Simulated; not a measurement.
# C₂H₄FSi₂ radical: a spread of methods and bases, part 2 of 2

Gaussian basis; the settings change from run to run. The steps go on from the part before.

### 7 B3LYP5/def2-TZVPD

This run has charge +1, multiplicity 1, the search for lower states set to full.

in.yaml reads:

```yaml
crystal:
  periodic: [false, false, false]
  atoms:
    - {symbol: F, position_ang: [0.332261, 0.940578, -2.924614]}
    - {symbol: Si, position_ang: [0.348800, 1.510991, -1.434473]}
    - {symbol: C, position_ang: [0.050485, 0.151785, -0.265885]}
    - {symbol: C, position_ang: [-0.145768, -0.726206, 0.557374]}
    - {symbol: Si, position_ang: [-0.449461, -2.134907, 1.640193]}
    - {symbol: H, position_ang: [-0.729798, 2.514986, -1.312954]}
    - {symbol: H, position_ang: [1.681165, 2.099747, -1.180806]}
    - {symbol: H, position_ang: [-1.716180, -1.983211, 2.394811]}
    - {symbol: H, position_ang: [0.716997, -2.420061, 2.509154]}
basis:
  gaussian: {orbitals: def2-TZVPD}
total_charge: 1
hamiltonian: {xc: {name: B3LYP5}}
scf: {lower_state_search: full}
output: {forces: true}
```

On the command line:

```sh
$ dft run in.yaml --threads 4 --pin off --events-out ev --progress --plain --max-ram 10444MiB
```

The log of the run, shortened:

```text
Functional definition: B3LYP5
  name "B3LYP5"
  cite "Stephens, Devlin, Chabalowski & Frisch, J. Phys. Chem. 98, 11623 (1994) doi:10.1021/j100096a001"
  cite "Becke, Phys. Rev. A 38, 3098 (1988) doi:10.1103/PhysRevA.38.3098"
  cite "Lee, Yang & Parr, Phys. Rev. B 37, 785 (1988) doi:10.1103/PhysRevB.37.785"
  cite "Vosko, Wilk & Nusair, Can. J. Phys. 58, 1200 (1980) doi:10.1139/p80-159"
[...]
1327 factors; their error is unknown
[...]
mean field -20600.31672267 eV, -757.0476761618 hartree, gradient 2.2e-5 eV, S^2 0.000000; 0 other end points of the search recorded, 0 dependent functions left out
[...]
reference -20600.31704063 eV, -757.0476878466 hartree; 26, 26 occupied and 210, 210 virtual orbitals, 1327 factors
Total energy: -20600.31704063 eV, -757.0476878466 hartree
Atom 0 at     0.332261     0.940578    -2.924614 Å, force    -0.071699    -0.297384     0.376777 eV/Å
Atom 1 at     0.348800     1.510991    -1.434473 Å, force     0.388979     1.826113    -1.390760 eV/Å
Atom 2 at     0.050485     0.151785    -0.265885 Å, force    -0.120733    -0.604137     0.318602 eV/Å
Atom 3 at    -0.145768    -0.726206     0.557374 Å, force    -0.358488    -1.882104     0.459176 eV/Å
Atom 4 at    -0.449461    -2.134907     1.640193 Å, force     0.491367     3.001856     0.990263 eV/Å
Atom 5 at    -0.729798     2.514986    -1.312954 Å, force     0.015239    -0.261953     0.181191 eV/Å
Atom 6 at     1.681165     2.099747    -1.180806 Å, force    -0.120372    -0.238810     0.176163 eV/Å
Atom 7 at    -1.716180    -1.983211     2.394811 Å, force    -0.236795    -0.749023    -0.561057 eV/Å
Atom 8 at     0.716997    -2.420061     2.509154 Å, force     0.012501    -0.794559    -0.550355 eV/Å
Dipole moment:    -0.308793    -1.298074     1.514931 e Å
```

It took 1.7 s on 4 threads of AMD EPYC 9R45, shared host; peak memory 0.77 GiB.

Largest force 3.199 eV/Å.

### 8 BLYP/def2-SVP

This run has density fitting with cc-pVTZ-jkfit, D3(BJ) dispersion.

in.yaml, as its differences from that of step 7:

```diff
@@ -13,6 +13,5 @@
 basis:
-  gaussian: {orbitals: def2-TZVPD}
-total_charge: 1
-hamiltonian: {xc: {name: B3LYP5}}
-scf: {lower_state_search: full}
+  gaussian: {orbitals: def2-SVP, fitting: {mean_field: cc-pVTZ-jkfit}}
+magnetization: {spin_polarized: true, initial_magnetization: 1}
+hamiltonian: {xc: {name: BLYP}, dispersion: d3bj}
 output: {forces: true}
```

The command is unchanged.

The log of the run, shortened:

```text
Functional definition: BLYP
  name "BLYP"
  cite "Becke, Phys. Rev. A 38, 3098 (1988) doi:10.1103/PhysRevA.38.3098"
  cite "Lee, Yang & Parr, Phys. Rev. B 37, 785 (1988) doi:10.1103/PhysRevB.37.785"
[...]
599 factors; integrals over basis functions are off by at most 1.7e-1 eV
[...]
mean field -20599.84872585 eV, -757.0304775961 hartree, gradient 4.5e-5 eV, S^2 0.753463; 0 other end points of the search recorded, 0 dependent functions left out
[...]
reference -20599.84911686 eV, -757.0304919654 hartree; 27, 26 occupied and 71, 72 virtual orbitals, 599 factors
Total energy: -20600.28318702 eV, -757.0464437496 hartree
Atom 0 at     0.332261     0.940578    -2.924614 Å, force    -0.014479    -0.572388    -1.531560 eV/Å
Atom 1 at     0.348800     1.510991    -1.434473 Å, force     0.032248     0.536004     1.092610 eV/Å
Atom 2 at     0.050485     0.151785    -0.265885 Å, force     0.291947     1.325617    -1.161063 eV/Å
Atom 3 at    -0.145768    -0.726206     0.557374 Å, force    -0.299367    -1.347754     1.226669 eV/Å
Atom 4 at    -0.449461    -2.134907     1.640193 Å, force    -0.029505    -0.188500    -0.091171 eV/Å
Atom 5 at    -0.729798     2.514986    -1.312954 Å, force    -0.202198     0.203677     0.050423 eV/Å
Atom 6 at     1.681165     2.099747    -1.180806 Å, force     0.251962     0.125213     0.075139 eV/Å
Atom 7 at    -1.716180    -1.983211     2.394811 Å, force    -0.245953     0.000441     0.158572 eV/Å
Atom 8 at     0.716997    -2.420061     2.509154 Å, force     0.215345    -0.082310     0.180380 eV/Å
Dipole moment:    -0.019328    -0.023220     0.276027 e Å
```

Run time: 0.45 s. Hardware: 4 threads of AMD EPYC 9R45, shared host.

Largest force 1.847 eV/Å, dipole 1.33 D, ⟨S²⟩ 0.753.

### 9 r2SCAN/def2-SVPD

This run has restricted open-shell orbitals, atoms shaken by 0.08 Å.

in.yaml reads:

```yaml
crystal:
  periodic: [false, false, false]
  atoms:
    - {symbol: F, position_ang: [0.197677, 0.880069, -2.972552]}
    - {symbol: Si, position_ang: [0.355642, 1.602933, -1.599433]}
    - {symbol: C, position_ang: [0.063343, 0.158218, -0.347825]}
    - {symbol: C, position_ang: [-0.162176, -0.702771, 0.558308]}
    - {symbol: Si, position_ang: [-0.501612, -2.063761, 1.787971]}
    - {symbol: H, position_ang: [-0.659374, 2.398005, -1.335848]}
    - {symbol: H, position_ang: [1.676161, 2.079365, -0.973767]}
    - {symbol: H, position_ang: [-1.798595, -1.992639, 2.452135]}
    - {symbol: H, position_ang: [0.910138, -2.463007, 2.443206]}
basis:
  gaussian: {orbitals: def2-SVPD}
magnetization: {spin_polarized: false, initial_magnetization: 1}
hamiltonian: {xc: {name: r2SCAN}}
```

Launched as before.

The log of the run, shortened:

```text
Functional definition: r2SCAN
  name "r2SCAN"
  cite "Furness, Kaplan, Ning, Perdew & Sun, J. Phys. Chem. Lett. 11, 8208 (2020) doi:10.1021/acs.jpclett.0c02405"
  cite "Furness, Kaplan, Ning, Perdew & Sun, J. Phys. Chem. Lett. 11, 9248 (2020) doi:10.1021/acs.jpclett.0c03077"
  parent r2scan
[...]
1235 factors; their error is unknown
[...]
mean field -20596.46781518 eV, -756.9062314206 hartree, gradient 2.2e-5 eV, S^2 0.750000; 1 other end points of the search recorded, 0 dependent functions left out
reference -20596.46783451 eV, -756.9062321310 hartree; 27, 26 occupied and 116, 117 virtual orbitals, 1235 factors
Total energy: -20596.46783451 eV, -756.9062321310 hartree
```

It took 1.9 s on 4 threads of AMD EPYC 9R45, shared host.

### 10 PBE0-DH/def2-mTZVPP

This run has relativity set to scalar, the search for lower states set to light.

in.yaml reads:

```yaml
crystal:
  periodic: [false, false, false]
  atoms:
    - {symbol: F, position_ang: [0.332261, 0.940578, -2.924614]}
    - {symbol: Si, position_ang: [0.348800, 1.510991, -1.434473]}
    - {symbol: C, position_ang: [0.050485, 0.151785, -0.265885]}
    - {symbol: C, position_ang: [-0.145768, -0.726206, 0.557374]}
    - {symbol: Si, position_ang: [-0.449461, -2.134907, 1.640193]}
    - {symbol: H, position_ang: [-0.729798, 2.514986, -1.312954]}
    - {symbol: H, position_ang: [1.681165, 2.099747, -1.180806]}
    - {symbol: H, position_ang: [-1.716180, -1.983211, 2.394811]}
    - {symbol: H, position_ang: [0.716997, -2.420061, 2.509154]}
basis:
  gaussian: {orbitals: def2-mTZVPP}
magnetization: {spin_polarized: true, initial_magnetization: 1}
hamiltonian: {xc: {name: PBE0-DH}, pseudopotentials: {relativity: scalar}}
scf: {lower_state_search: light}
output: {forces: true}
```

The command is unchanged.

The log of the run, shortened:

```text
Functional definition: PBE0-DH
  name "PBE0-DH"
  cite "Brémond & Adamo, J. Chem. Phys. 135, 024106 (2011) doi:10.1063/1.3604569"
  cite "Perdew, Burke & Ernzerhof, Phys. Rev. Lett. 77, 3865 (1996) doi:10.1103/PhysRevLett.77.3865"
[...]
1255 factors; integrals over basis functions are off by at most 1.3e-3 eV
[...]
mean field -20628.45944357 eV, -758.0819020792 hartree, gradient 4.6e-6 eV, S^2 0.767143; 0 other end points of the search recorded, 0 dependent functions left out
13 core orbitals not correlated: weight in the atoms' cores, before any rotation towards them, 1.000 or more for the frozen orbitals, at most 0.000 for the correlated occupied ones
reference -20628.45946822 eV, -758.0819029849 hartree; 14, 13 occupied and 109, 110 virtual orbitals, 1255 factors
second order -22.30836738 eV of doubles, -0.00000000 eV of singles
[...]
Total energy: -20631.24801414 eV, -758.1843801574 hartree
Relativity: scalar
Atom 0 at     0.332261     0.940578    -2.924614 Å, force    -0.002107    -0.011539     0.003800 eV/Å
Atom 1 at     0.348800     1.510991    -1.434473 Å, force     0.036775     0.224176     0.031629 eV/Å
Atom 2 at     0.050485     0.151785    -0.265885 Å, force    -0.040333    -0.185606     0.156251 eV/Å
Atom 3 at    -0.145768    -0.726206     0.557374 Å, force     0.053449     0.244893    -0.204029 eV/Å
Atom 4 at    -0.449461    -2.134907     1.640193 Å, force    -0.036335    -0.149608     0.202425 eV/Å
Atom 5 at    -0.729798     2.514986    -1.312954 Å, force     0.113917    -0.108235    -0.017093 eV/Å
Atom 6 at     1.681165     2.099747    -1.180806 Å, force    -0.141102    -0.064590    -0.031169 eV/Å
Atom 7 at    -1.716180    -1.983211     2.394811 Å, force     0.133552     0.002652    -0.065041 eV/Å
Atom 8 at     0.716997    -2.420061     2.509154 Å, force    -0.117815     0.047856    -0.076773 eV/Å
Dipole moment:    -0.015850     0.015923     0.338455 e Å
```

Run time: 3.1 s. Hardware: 4 threads of AMD EPYC 9R45, shared host; peak memory 0.88 GiB.

Largest force 0.323 eV/Å, dipole 1.63 D, ⟨S²⟩ 0.767.

### 11 All runs side by side

| level | charge | multiplicity | geometry | functions | energy (eV) | time |
| --- | --- | --- | --- | --- | --- | --- |
| B97/STO-3G | 0 | 2 | relaxed | 37 | -20357.614 | 2.8 s |
| wB97X-V/def2-TZVP | 0 | 2 | relaxed | 191 | -20641.125 | 20 s |
| BHLYP/def2-mTZVP | 0 | 2 | shaken | 113 | -20609.627 | 0.75 s |
| PBE0-DH/def2-mTZVP | 0 | 2 | relaxed | 113 | -20598.108 | 3.7 s |
| SVWN5/def2-TZVPP | 0 | 2 | shaken, point charge | 233 | -20512.464 | 0.65 s |
| B3LYP5/def2-TZVPD | 1 | 1 | relaxed | 236 | -20600.317 | 1.7 s |
| BLYP/def2-SVP | 0 | 2 | relaxed | 98 | -20600.283 | 0.45 s |
| r2SCAN/def2-SVPD | 0 | 2 | shaken | 143 | -20596.468 | 1.9 s |
| PBE0-DH/def2-mTZVPP | 0 | 2 | relaxed | 136 | -20631.248 | 3.1 s |

### 12 What came out

What follows sums up all 2 parts.

| quantity | value |
| --- | --- |
| runs | 9 |
| quickest | BLYP/def2-SVP, 0.45 s |
| slowest | wB97X-V/def2-TZVP, 20 s |
| spread of total energies, same state and geometry | 283.5 eV |
| dipole, same state and geometry | 0.54 to 1.65 D |

wB97X-V/def2-TZVP took 43 times as long as BLYP/def2-SVP. The jobs differ in tasks and options as well as level. The totals spread over 284 eV; they can't be compared across methods or bases. Some of these runs are scalar-relativistic and others not, which shifts the totals of all-electron atoms past neon by several eV an atom and more; core potentials, where a basis has them, take the core out of the total altogether. At the PBE0-D4/def2-TZVP geometry and in the same state, the sound runs without point charges leave forces up to 2.09 eV/Å (B97/STO-3G). At that geometry and state the dipole changes by 204 % between the lowest and highest value.
